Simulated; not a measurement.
# K2NbC2: a trial structure relaxed, part 2 of 3

The task: take a trial cell of K2NbC2 to zero force and stress.

DFT PBE, scalar-relativistic, plane waves, PAW. Earlier steps stand in the parts before.

## (3) A loose first relaxation

The input, input.yaml:

```yaml
crystal:
  lattice:
    - [-2.2217608, 2.88079591, 4.45064218]
    - [2.2217608, -2.88079591, 4.45064218]
    - [2.2217608, 2.88079591, -4.45064218]
  atoms:
    - { symbol: K, position: [0.29419121, 0.29419121, 0.0] }
    - { symbol: K, position: [0.70580879, 0.70580879, 0.0] }
    - { symbol: Nb, position: [0.0, 0.5, 0.5] }
    - { symbol: C, position: [0.71472883, 0.0, 0.71472883] }
    - { symbol: C, position: [0.28527117, 0.0, 0.28527117] }
basis:
  ecutwfc: 420
kpoints:
  mp_grid: { grid: [6, 6, 6] }
hamiltonian:
  xc: pbe
scf:
  occupations: { method: gaussian, width: 0.1 }
  lower_state_search: "off"
output:
  forces: true
  stress: true
  eigenvalues: true
relax:
  adjacent_minimum: "off"
  f_tol: 0.04
  max_steps: 70
  cell: { stress_tol: 0.4 }
```

Started as:

```console
dft run input.yaml --threads 1 --pin off --max-ram 2560MiB --backend cpu --events-out ev --progress --plain --runs-dir out
```

The program printed:

```text
Warning: RAYON_NUM_THREADS=1 ignored (pool sized by the plan → 1); use --threads N
Engine: dft, x86_64-unknown-linux-gnu
Pseudopotentials: kind: paw
Pseudopotential: K, paw, valence charge 9, recommended cutoff 420 eV (normal), K.paw
Pseudopotential: Nb, paw, valence charge 13, recommended cutoff 420 eV (normal), Nb.paw
Pseudopotential: C, paw, valence charge 4, recommended cutoff 420 eV (normal), C.paw
Functional definition: PBE
  parameter kappa = 0.804
  parameter beta = 0.06672455060314922
  exchange = pbe_x(kappa = kappa, mu = beta*pi^2/3)
  correlation = pbe_c(beta = beta)
Crystal: 5 atoms, lattice volume = 113.944 Å³
Basis set: ecut = 420 eV, 2249 PW (Γ), exchange–correlation on 80×80×80 points (8 copies of the dense FFT grid, shifted against one another)
Bands: 25, of which v1, the nominal top of the filled ones, is band 20 counted from 1 (19 counted from 0)
Symmetry: 8 space group operations
Space group: Immm (ITA 71), of the structure as read, at distance tolerance 4.8e-5 Å
k-points: 46 of 216
Non-local potential: K, projectors of the file, l = 0: 3, l = 1: 2, l = 2: 2
Non-local potential: Nb, projectors of the file, l = 0: 3, l = 1: 2, l = 2: 2, l = 3: 1
Non-local potential: C, projectors of the file, l = 0: 2, l = 1: 2, l = 2: 1
PAW form: soft (Blöchl's): semilocal exchange-correlation on the pseudo side does not see the compensation charge
PAW one-centre angular grid: K, 110 points (default); XC on 64 Gauss nodes
PAW one-centre angular grid: Nb, 590 points (default); XC on 64 Gauss nodes
PAW one-centre angular grid: C, 110 points (default); XC on 64 Gauss nodes
Initial density: superposition of atomic densities (neutral atoms: chi_scale 0, normalization atom), corrected by the library's trained network
Initial wavefunctions: pseudopotential atomic-orbital guess
Functional: x = pbe(κ = 0.804, μ = 0.2195149727645171), c = pbe(β = 0.06672455060314922)
SCF iter   1: F=—  HF=-8118.970622 eV  |F-HF|=—  |Δ(HF+E_count)|=         —  Δρ=1.09e-2  dr2=2.68e-1  ethr=1.77e-3  ⟨swp⟩=5.8  Hψ=5414  notcnv=0
preconditioner: auto → Kerker (q_TF=auto, 2.282 Å⁻¹)  [metal: Δε(μ)=0.004 eV  Ē_g=8.891 eV  σ=0.100 eV  W_gap=0.02  n_scr=24 (ndim 8)  ℏωp=18.1 eV  f_vac=0.000  D(μ)=8.65/eV (n_scr^D=104)]
SCF iter   2: F=—  HF=-8118.954760 eV  |F-HF|=—  |Δ(HF+E_count)|=   1.59e-2  Δρ=5.75e-3  dr2=7.83e-2  ethr=6.86e-4  ⟨swp⟩=1.0  Hψ=1518  notcnv=0
SCF iter   3: F=—  HF=-8118.949290 eV  |F-HF|=—  |Δ(HF+E_count)|=   5.47e-3  Δρ=8.85e-4  dr2=1.22e-3  ethr=2.01e-4  ⟨swp⟩=1.6  Hψ=1165  notcnv=0
SCF iter   4: F=—  HF=-8118.949323 eV  |F-HF|=—  |Δ(HF+E_count)|=   3.26e-5  Δρ=3.48e-4  dr2=2.60e-4  ethr=3.13e-6  ⟨swp⟩=2.1  Hψ=1438  notcnv=0
SCF iter   5: F=—  HF=-8118.949302 eV  |F-HF|=—  |Δ(HF+E_count)|=   2.12e-5  Δρ=1.26e-4  dr2=3.25e-5  ethr=6.67e-7  ⟨swp⟩=2.7  Hψ=1698  notcnv=0
SCF iter   6: F=—  HF=-8118.949301 eV  |F-HF|=—  |Δ(HF+E_count)|=   8.82e-7  Δρ=5.09e-5  dr2=4.07e-6  ethr=8.34e-8  ⟨swp⟩=2.5  Hψ=1670  notcnv=0  defer=1
SCF iter   7: F=—  HF=-8118.949301 eV  |F-HF|=—  |Δ(HF+E_count)|=   5.38e-7  Δρ=1.49e-5  dr2=4.18e-7  ethr=1.04e-8  ⟨swp⟩=2.5  Hψ=1876  notcnv=0  defer=2
SCF iter   8: F=-8118.949301 eV  HF=-8118.949301 eV  |F-HF|=2.74e-8  |Δ(HF+E_count)|=   1.13e-7  Δρ=5.10e-6  dr2=5.89e-8  ethr=2.56e-10  ⟨swp⟩=5.3  Hψ=3774  notcnv=0
SCF 1 converged in 8 iterations: F = -8118.949301 eV  dr2 = 5.89e-8
relax step   1: F+E_penalty+E_count = -8118.94930136 eV  Δ(F+E_penalty+E_count) = +0.000e0 eV  max|allowed force component| = 9.863e-1 eV/Å  Δτ_max = 0.0000 Å  P = -9.843 GPa  Ω = 113.944 Å³  (8 SCF iters, dr2 threshold 1.00e-7 eV, accepted)
Crystal: 5 atoms, lattice volume = 107.233 Å³
Basis set: ecut = 420 eV, 2085 PW (Γ), exchange–correlation on 80×80×80 points (8 copies of the dense FFT grid, shifted against one another)
Initial density: handed on by an earlier stage of this run
Initial wavefunctions: those handed on with the density
iter 1 solved again at ethr=2.59e-3 eV; its pass at ethr=3.10e-3 eV (dr2=1.01e0 eV) is discarded
SCF iter   1: F=—  HF=-8120.259020 eV  |F-HF|=—  |Δ(HF+E_count)|=         —  Δρ=1.95e-2  dr2=1.00e0  ethr=2.59e-3  ⟨swp⟩=1.0  Hψ=7175  notcnv=0
preconditioner: auto → Kerker (q_TF=auto, 2.305 Å⁻¹)  [metal: Δε(μ)=0.002 eV  Ē_g=9.132 eV  σ=0.100 eV  W_gap=0.01  n_scr=16 (ndim 8)  ℏωp=18.6 eV  f_vac=0.000  D(μ)=7.85/eV (n_scr^D=84)]
SCF iter   2: F=—  HF=-8120.203207 eV  |F-HF|=—  |Δ(HF+E_count)|=   5.58e-2  Δρ=6.93e-3  dr2=1.12e-1  ethr=2.57e-3  ⟨swp⟩=1.0  Hψ=1150  notcnv=0
SCF iter   3: F=—  HF=-8120.197171 eV  |F-HF|=—  |Δ(HF+E_count)|=   6.04e-3  Δρ=2.10e-3  dr2=5.14e-3  ethr=2.88e-4  ⟨swp⟩=1.0  Hψ=1174  notcnv=0
SCF iter   4: F=—  HF=-8120.197487 eV  |F-HF|=—  |Δ(HF+E_count)|=   3.16e-4  Δρ=4.41e-4  dr2=2.69e-4  ethr=1.32e-5  ⟨swp⟩=1.6  Hψ=1255  notcnv=0
SCF iter   5: F=—  HF=-8120.197551 eV  |F-HF|=—  |Δ(HF+E_count)|=   6.43e-5  Δρ=1.34e-4  dr2=5.25e-5  ethr=6.89e-7  ⟨swp⟩=2.3  Hψ=1528  notcnv=0
SCF iter   6: F=—  HF=-8120.197556 eV  |F-HF|=—  |Δ(HF+E_count)|=   4.77e-6  Δρ=3.39e-5  dr2=1.99e-6  ethr=1.35e-7  ⟨swp⟩=1.8  Hψ=1191  notcnv=0
SCF iter   7: F=-8120.197557 eV  HF=-8120.197557 eV  |F-HF|=1.67e-7  |Δ(HF+E_count)|=   7.16e-7  Δρ=1.18e-5  dr2=2.92e-7  ethr=1.28e-9  ⟨swp⟩=5.6  Hψ=4752  notcnv=0
SCF 2 converged in 7 iterations: F = -8120.197557 eV  dr2 = 2.92e-7
relax step   2: F+E_penalty+E_count = -8120.19755651 eV  Δ(F+E_penalty+E_count) = -1.248e0 eV  max|allowed force component| = 1.606e0 eV/Å  Δτ_max = 0.0641 Å  P = -8.920 GPa  Ω = 107.233 Å³  energy of the carried Pulay correction = +3.674e-3 eV  (7 SCF iters, dr2 threshold 5.00e-7 eV, accepted)
Crystal: 5 atoms, lattice volume = 101.493 Å³
Basis set: ecut = 420 eV, 2005 PW (Γ), exchange–correlation on 80×80×80 points (8 copies of the dense FFT grid, shifted against one another)
iter 1 solved again at ethr=1.74e-3 eV; its pass at ethr=3.10e-3 eV (dr2=6.78e-1 eV) is discarded
SCF iter   1: F=—  HF=-8121.678985 eV  |F-HF|=—  |Δ(HF+E_count)|=         —  Δρ=1.83e-2  dr2=6.75e-1  ethr=1.74e-3  ⟨swp⟩=1.0  Hψ=7113  notcnv=0
preconditioner: auto → Kerker (q_TF=auto, 2.326 Å⁻¹)  [metal: Δε(μ)=0.012 eV  Ē_g=9.434 eV  σ=0.100 eV  W_gap=0.07  n_scr=16 (ndim 8)  ℏωp=19.2 eV  f_vac=0.000  D(μ)=7.62/eV (n_scr^D=88)]
SCF iter   2: F=—  HF=-8121.641373 eV  |F-HF|=—  |Δ(HF+E_count)|=   3.76e-2  Δρ=7.35e-3  dr2=8.98e-2  ethr=1.73e-3  ⟨swp⟩=1.0  Hψ=1150  notcnv=0
SCF iter   3: F=—  HF=-8121.637009 eV  |F-HF|=—  |Δ(HF+E_count)|=   4.36e-3  Δρ=2.21e-3  dr2=5.35e-3  ethr=2.30e-4  ⟨swp⟩=1.0  Hψ=1150  notcnv=0
SCF iter   4: F=—  HF=-8121.637226 eV  |F-HF|=—  |Δ(HF+E_count)|=   2.16e-4  Δρ=4.71e-4  dr2=4.36e-4  ethr=1.37e-5  ⟨swp⟩=2.1  Hψ=1383  notcnv=0
SCF iter   5: F=—  HF=-8121.637246 eV  |F-HF|=—  |Δ(HF+E_count)|=   2.02e-5  Δρ=1.14e-4  dr2=2.54e-5  ethr=1.12e-6  ⟨swp⟩=1.4  Hψ=1412  notcnv=0
SCF iter   6: F=—  HF=-8121.637251 eV  |F-HF|=—  |Δ(HF+E_count)|=   5.35e-6  Δρ=3.04e-5  dr2=1.12e-6  ethr=6.51e-8  ⟨swp⟩=2.0  Hψ=1506  notcnv=0
SCF iter   7: F=-8121.637252 eV  HF=-8121.637252 eV  |F-HF|=7.01e-9  |Δ(HF+E_count)|=   4.99e-7  Δρ=8.60e-6  dr2=9.91e-8  ethr=1.28e-9  ⟨swp⟩=5.2  Hψ=4508  notcnv=0
SCF 3 converged in 7 iterations: F = -8121.637252 eV  dr2 = 9.91e-8
relax step   3: F+E_penalty+E_count = -8121.63725168 eV  Δ(F+E_penalty+E_count) = -1.440e0 eV  max|allowed force component| = 2.292e0 eV/Å  Δτ_max = 0.0967 Å  P = -6.785 GPa  Ω = 101.493 Å³  energy of the carried Pulay correction = +6.998e-3 eV  (7 SCF iters, dr2 threshold 5.00e-7 eV, accepted)
[... from here on, the SCF cycles and remarks between the steps are left out ...]
relax step   4: F+E_penalty+E_count = -8123.16725325 eV  Δ(F+E_penalty+E_count) = -1.530e0 eV  max|allowed force component| = 2.258e0 eV/Å  Δτ_max = 0.1397 Å  P = -2.533 GPa  Ω = 97.247 Å³  energy of the carried Pulay correction = +9.574e-3 eV  (7 SCF iters, dr2 threshold 5.00e-7 eV, accepted)
relax step   5: F+E_penalty+E_count = -8124.26252804 eV  Δ(F+E_penalty+E_count) = -1.095e0 eV  max|allowed force component| = 6.589e-1 eV/Å  Δτ_max = 0.1951 Å  P = +5.191 GPa  Ω = 95.345 Å³  energy of the carried Pulay correction = +1.076e-2 eV  (8 SCF iters, dr2 threshold 5.00e-7 eV, accepted)
relax step   6: F+E_penalty+E_count = -8124.70689493 eV  Δ(F+E_penalty+E_count) = -4.444e-1 eV  max|allowed force component| = 2.403e-1 eV/Å  Δτ_max = 0.1288 Å  P = +6.021 GPa  Ω = 102.750 Å³  energy of the carried Pulay correction = +6.255e-3 eV  (7 SCF iters, dr2 threshold 5.00e-7 eV, accepted)
relax step   7: F+E_penalty+E_count = -8124.97077136 eV  Δ(F+E_penalty+E_count) = -2.639e-1 eV  max|allowed force component| = 3.549e-1 eV/Å  Δτ_max = 0.0953 Å  P = +1.097 GPa  Ω = 115.532 Å³  energy of the carried Pulay correction = -8.380e-4 eV  (7 SCF iters, dr2 threshold 5.00e-7 eV, accepted)
relax step   8: F+E_penalty+E_count = -8125.30495403 eV  Δ(F+E_penalty+E_count) = -3.342e-1 eV  max|allowed force component| = 1.277e0 eV/Å  Δτ_max = 0.1559 Å  P = +0.491 GPa  Ω = 125.487 Å³  energy of the carried Pulay correction = -5.838e-3 eV  (8 SCF iters, dr2 threshold 5.00e-7 eV, accepted)
relax step   9: F+E_penalty+E_count = -8125.37796554 eV  Δ(F+E_penalty+E_count) = -7.301e-2 eV  max|allowed force component| = 5.483e0 eV/Å  Δτ_max = 0.1948 Å  P = +4.293 GPa  Ω = 133.893 Å³  energy of the carried Pulay correction = -9.749e-3 eV  (7 SCF iters, dr2 threshold 5.00e-7 eV, accepted)
relax step  10: F+E_penalty+E_count = -8125.66386157 eV  Δ(F+E_penalty+E_count) = -2.859e-1 eV  max|allowed force component| = 1.886e0 eV/Å  Δτ_max = 0.1619 Å  P = -1.464 GPa  Ω = 126.060 Å³  energy of the carried Pulay correction = -6.113e-3 eV  (8 SCF iters, dr2 threshold 5.00e-7 eV, accepted)
relax step  11: F+E_penalty+E_count = -8125.87965362 eV  Δ(F+E_penalty+E_count) = -2.158e-1 eV  max|allowed force component| = 5.324e-1 eV/Å  Δτ_max = 0.0729 Å  P = -0.045 GPa  Ω = 125.755 Å³  energy of the carried Pulay correction = -5.966e-3 eV  (7 SCF iters, dr2 threshold 5.00e-7 eV, accepted)
relax step  12: F+E_penalty+E_count = -8125.89766830 eV  Δ(F+E_penalty+E_count) = -1.801e-2 eV  max|allowed force component| = 3.025e-1 eV/Å  Δτ_max = 0.0339 Å  P = -0.254 GPa  Ω = 127.802 Å³  energy of the carried Pulay correction = -6.941e-3 eV  (6 SCF iters, dr2 threshold 5.00e-7 eV, accepted)
relax step  13: F+E_penalty+E_count = -8125.90440434 eV  Δ(F+E_penalty+E_count) = -6.736e-3 eV  max|allowed force component| = 1.655e-1 eV/Å  Δτ_max = 0.0240 Å  P = +0.115 GPa  Ω = 127.281 Å³  energy of the carried Pulay correction = -6.695e-3 eV  (6 SCF iters, dr2 threshold 5.00e-7 eV, accepted)
relax step  14: F+E_penalty+E_count = -8125.90508138 eV  Δ(F+E_penalty+E_count) = -6.770e-4 eV  max|allowed force component| = 9.330e-3 eV/Å  Δτ_max = 0.0037 Å  P = +0.000 GPa  Ω = 127.177 Å³  energy of the carried Pulay correction = -6.645e-3 eV  (4 SCF iters, dr2 threshold 5.00e-7 eV, accepted)
Basis set: ecut = 420 eV, 2501 PW (Γ), exchange–correlation on 90×90×90 points (8 copies of the dense FFT grid, shifted against one another)
Initial wavefunctions: pseudopotential atomic-orbital guess (no wavefunctions were taken with the density)
iter 1 solved again at ethr=2.46e-7 eV; its pass at ethr=3.10e-3 eV (dr2=9.58e-5 eV) is discarded
SCF iter   1: F=—  HF=-8125.930325 eV  |F-HF|=—  |Δ(HF+E_count)|=         —  Δρ=6.09e-4  dr2=1.18e-4  ethr=2.46e-7  ⟨swp⟩=3.2  Hψ=8408  notcnv=0
preconditioner: auto → LDOS  [metal: Δε(μ)=0.002 eV  Ē_g=11.016 eV  σ=0.100 eV  W_gap=0.01  n_scr=28 (ndim 8)  ℏωp=17.1 eV  f_vac=0.039  D(μ)=3.90/eV (n_scr^D=32)  β→1.0]
SCF iter   2: F=—  HF=-8125.930699 eV  |F-HF|=—  |Δ(HF+E_count)|=   3.74e-4  Δρ=1.55e-4  dr2=3.61e-5  ethr=2.46e-7  ⟨swp⟩=2.0  Hψ=1642  notcnv=0
SCF iter   3: F=—  HF=-8125.930689 eV  |F-HF|=—  |Δ(HF+E_count)|=   1.04e-5  Δρ=3.89e-5  dr2=2.05e-6  ethr=9.25e-8  ⟨swp⟩=2.0  Hψ=1476  notcnv=0
SCF iter   4: F=—  HF=-8125.930781 eV  |F-HF|=—  |Δ(HF+E_count)|=   9.21e-5  Δρ=6.84e-6  dr2=4.12e-8  ethr=5.26e-9  ⟨swp⟩=2.0  Hψ=1613  notcnv=0
SCF iter   5: F=—  HF=-8125.930781 eV  |F-HF|=—  |Δ(HF+E_count)|=   1.61e-8  Δρ=1.84e-6  dr2=6.97e-9  ethr=8.21e-12  ⟨swp⟩=6.1  Hψ=4910  notcnv=0
SCF iter   6: F=-8125.930781 eV  HF=-8125.930781 eV  |F-HF|=1.19e-9  |Δ(HF+E_count)|=  8.49e-10  Δρ=9.48e-7  dr2=1.90e-9  ethr=8.21e-12  ⟨swp⟩=4.1  Hψ=3438  notcnv=0
SCF 15 converged in 6 iterations: F = -8125.930781 eV  dr2 = 1.90e-9
relax step  15: F+E_penalty+E_count = -8125.93078085 eV  Δ(F+E_penalty+E_count) = -2.570e-2 eV  max|allowed force component| = 6.952e-3 eV/Å  Δτ_max = 0.0000 Å  P = +0.223 GPa  Ω = 127.177 Å³  stress off target by 4.00e-1 GPa  SCF on the basis re-selected at this cell (its energy is not comparable with the rows above)  (6 SCF iters)
basis re-selected at this cell: Δ(F+E_penalty+E_count) = -2.570e-2 eV, ΔP = +0.223 GPa vs the last step (what re-selecting the basis moved, of the pressure what is left beyond the Pulay correction that the steps carried, after the strain that the cell walked since its last selection, with what the two solves' SCF thresholds leave and, on support functions, any second-order correction that the steps lacked; it is no measure of the basis error at this ecutwfc). The dense FFT grid was sized anew with the basis: this SCF ran on 45×45×45 points, the steps before it on 40×40×40, so part of this shift can come from that change (see relax.cell in the input reference). This SCF's stress stands 4.00e-1 GPa from its target on what of the cell is left free (relax.cell.stress_tol is 4.00e-1 GPa) and its largest allowed force component is 6.95e-3 eV/Å (relax.f_tol is 4.00e-2 eV/Å): within both
SCF converged after 6 iterations
Free energy (F): -8125.930781 eV
Harris-Foulkes:  -8125.930781 eV  (|F-HF|=1.19e-9)
Internal energy: -8125.911287 eV  (E = F + TS)
E sigma→0 (E₀):  -8125.921034 eV
Entropy (-TS):   -0.019494 eV (-3.899 meV/atom)
Fermi energy:    5.855239 eV
--- Per-component energies (eV) ---
  E_band       = -433.176749
  E_kinetic    = 1073.129023
  E_local      = -2908.635685  (includes V_loc(G=0)·N_el)
  E_nonlocal   = 200.069131
  E_hartree    = 1018.109845
  E_xc         = -538.425856
  E_vxc        = -656.882782  (∫ρ·V_xc dr)
  E_paw        = -4834.300292  (= ΣΔE_a)
  E_vpaw       = -177.077166  (= ΣTr[D̂ρ^β])
  E_aug_tail   = 0.000008  (compensation charges beyond the density's cutoff)
  E_ewald      = -2135.857461
  E_smearing   = -0.019494  (= −TS)
  E_closure    = 0.000000  (closes the sum)
  Σ components = -8125.930781   (vs F -8125.930781, Δ=0.00e0)
--- Forces (eV/Å), atoms counted from 1 ---
  atom   1  K      0.00000000     0.00000000    -0.00222441
  atom   2  K     -0.00000000    -0.00000000     0.00222441
  atom   3  Nb     0.00000000    -0.00000000     0.00000000
  atom   4  C     -0.00000000    -0.00695209     0.00000000
  atom   5  C      0.00000000     0.00695209     0.00000000
  max |Σ_I F_I| component: 8.67e-19 eV/Å
--- Stress (GPa, compression-positive) ---
        0.020137      -0.000000      -0.000000
       -0.000000       0.248966       0.000000
       -0.000000       0.000000       0.399508
  P = ⅓ Tr σ = 0.2229 GPa (2.229 kbar)
--- Band table (eV; the first three rows and the last of 46) ---
  k-point 0: bands = ["-48.9724", "-25.3092", "-25.2695", "-25.2470", "-25.0931", "-25.0201", "-8.9840", "-8.8869", "-8.7600", "-8.7182", "-8.7133", "-8.7023", "-8.5591", "0.0189", "2.0024", "2.5393", "3.3691", "3.9584", "5.2275", "5.3199", "6.3565", "7.8355", "8.5156", "9.1674", "9.5298"]
  k-point 1: bands = ["-48.9719", "-25.3073", "-25.2705", "-25.2700", "-25.0915", "-25.0187", "-8.9561", "-8.8644", "-8.7894", "-8.7726", "-8.7151", "-8.7035", "-8.2804", "-0.3242", "2.1859", "2.3144", "2.9571", "4.0541", "5.3260", "5.4172", "6.9348", "7.3847", "8.5538", "8.9613", "9.3835"]
  k-point 2: bands = ["-48.9709", "-25.3302", "-25.2902", "-25.2709", "-25.0881", "-25.0160", "-8.9378", "-8.8886", "-8.8736", "-8.7686", "-8.7377", "-8.6928", "-7.5972", "-0.7954", "1.1931", "1.6389", "3.0322", "5.3044", "5.6897", "5.7313", "6.5324", "7.7199", "8.3503", "9.0657", "9.4054"]
  k-point 45: bands = ["-48.9724", "-25.2984", "-25.2860", "-25.2470", "-25.0932", "-25.0141", "-9.0914", "-8.9127", "-8.7789", "-8.7170", "-8.6992", "-8.6779", "-8.4380", "0.0547", "2.2250", "2.4184", "3.3895", "3.9789", "5.3580", "5.6502", "6.3580", "6.9554", "7.7392", "9.0606", "9.7849"]
--- Relaxed structure (14 steps of the walk, 14 accepted, 1 SCFs on fresh bases) ---
  F+E_penalty+E_count = -8125.93078085 eV   max|allowed force component| = 6.952e-3 eV/Å   (the final SCF, on the basis selected at the relaxed cell)
  cell:  # Å, volume = 127.1765 Å³
    - [-2.016695802623799, 3.155974321180735, 4.995433448195767]
    - [2.016695802623799, -3.155974321180735, 4.995433448195767]
    - [2.016695802623799, 3.155974321180735, -4.995433448195767]
  atoms:
    - { symbol: K, position: [0.3175964658289459, 0.3175964658289459, -9.634690024129102e-19] }
    - { symbol: K, position: [0.6824035341710538, 0.6824035341710538, -9.634690024129102e-19] }
    - { symbol: Nb, position: [-1.5870998065327087e-18, 0.5, 0.5] }
    - { symbol: C, position: [0.8858147269594878, -6.236308041197984e-19, 0.8858147269594878] }
    - { symbol: C, position: [0.11418527304051221, -6.236308041197984e-19, 0.11418527304051221] }
```

It took 74 s on 1 thread of Intel Xeon Platinum 8488C (Sapphire Rapids), shared host; peak memory 0.56 GiB.

The steps of the relaxation:

```
step  energy from step 1 (eV/cell)  largest force component (eV/Å)  pressure (GPa)  volume (Å³)
   1                        0.0000                          0.9863           -9.84       113.94
   2                       -1.2483                          1.6056           -8.92       107.23
   3                       -2.6880                          2.2921           -6.79       101.49
   4                       -4.2180                          2.2583           -2.53        97.25
   5                       -5.3132                          0.6589            5.19        95.35
   6                       -5.7576                          0.2403            6.02       102.75
   7                       -6.0215                          0.3549            1.10       115.53
   8                       -6.3557                          1.2769            0.49       125.49
   9                       -6.4287                          5.4826            4.29       133.89
  10                       -6.7146                          1.8861           -1.46       126.06
  11                       -6.9304                          0.5324           -0.04       125.75
  12                       -6.9484                          0.3025           -0.25       127.80
  13                       -6.9551                          0.1655            0.12       127.28
  14                       -6.9558                          0.0093            0.00       127.18
  15                       -6.9815                          0.0070            0.22       127.18
```

Step 1 is the start. Step 15 repeats the geometry before it on a plane-wave basis chosen anew for that cell, so its energy need not be comparable with the rows above.

Lengths and angles in the start's conventional setting:

|  | before | after | change |
| --- | --- | --- | --- |
| a (Å) | 4.444 | 4.033 | -9.2 % |
| b (Å) | 5.762 | 6.312 | +9.6 % |
| c (Å) | 8.901 | 9.991 | +12.2 % |
| volume (Å³/atom) | 22.79 | 25.44 | +11.6 % |
| shortest distance (Å) | 2.474 | 1.441 | -41.7 % |
| space group (0.01 Å) | Immm | Immm | same |

The run keeps the 8 symmetry operations of the start, so it could not have lowered the symmetry.

## (4) Spin check on a coarse mesh

The input, input.yaml:

```yaml
crystal:
  lattice:
    - [-2.0166958026, 3.1559743212, 4.9954334482]
    - [2.0166958026, -3.1559743212, 4.9954334482]
    - [2.0166958026, 3.1559743212, -4.9954334482]
  atoms:
    - { symbol: K, position: [0.3175964658, 0.3175964658, 0.0] }
    - { symbol: K, position: [0.6824035342, 0.6824035342, 0.0] }
    - { symbol: Nb, position: [0.0, 0.5, 0.5], spin: 1.0 }
    - { symbol: C, position: [0.885814727, 0.0, 0.885814727] }
    - { symbol: C, position: [0.114185273, 0.0, 0.114185273] }
basis:
  ecutwfc: 420
kpoints:
  mp_grid: { grid: [6, 6, 6] }
hamiltonian:
  xc: pbe
scf:
  occupations: { method: gaussian, width: 0.1 }
  lower_state_search: "off"
output:
  forces: true
  stress: true
  eigenvalues: true
  populations: true
magnetization:
  spin_polarized: true
```

Started as:

```console
dft run input.yaml --threads 1 --pin off --max-ram 2560MiB --backend cpu --events-out ev --progress --plain --runs-dir out
```

The program printed, cut to the lines that bear on the results:

```text
[...]
SCF converged after 19 iterations
Magnetization: 0.3839 μB (19.6920 up, 19.3080 down)
Absolute magnetization: 0.4173 μB (∫|ρ↑−ρ↓|, with the PAW one-centre terms)
Spin contamination: 0.0075 ħ² per cell (⟨S²⟩ above its minimum at these occupations)
[...]
       -0.000000       0.220642       0.000000
       -0.000000       0.000000       0.360481
  P = ⅓ Tr σ = 0.2390 GPa (2.390 kbar)
--- Band table (eV; the first three rows and the last of 92) ---
[... band rows left out ...]
[...]
--- Löwdin populations: 5 sites ---
  site symbol       q [e]    m [muB]
     0      K      8.3488    -0.0066
     1      K      8.3488    -0.0066
     2     Nb     12.8871     0.3941
     3      C      4.5945    -0.0018
     4      C      4.5945    -0.0018
  spilling = 0.005802 (of n_electrons = 39.000000)
```

It took 21 s on 1 thread of Intel Xeon Platinum 8488C (Sapphire Rapids), shared host; peak memory 0.6 GiB.

Site by site:

| atom | moment in the atom's sphere (μB) | Löwdin electrons |
| --- | --- | --- |
| K1 | 0.00 | 8.35 |
| K2 | 0.00 | 8.35 |
| Nb3 | 0.14 | 12.89 |
| C4 | 0.00 | 4.59 |
| C5 | 0.00 | 4.59 |

The Löwdin counts miss 0.23 of the 39 electrons, which the atomic orbitals do not span, so they are no charges.

The same cell is solved with trial moments on Nb. The largest site moment that stays is 0.14 μB and the cell's total 0.38 μB. The workflow keeps spin only above 0.25 μB on a site, so the next run goes without spin, although a moment survived, so a magnetic state may lie a little lower.

(Part 2 of 3 ends here.)
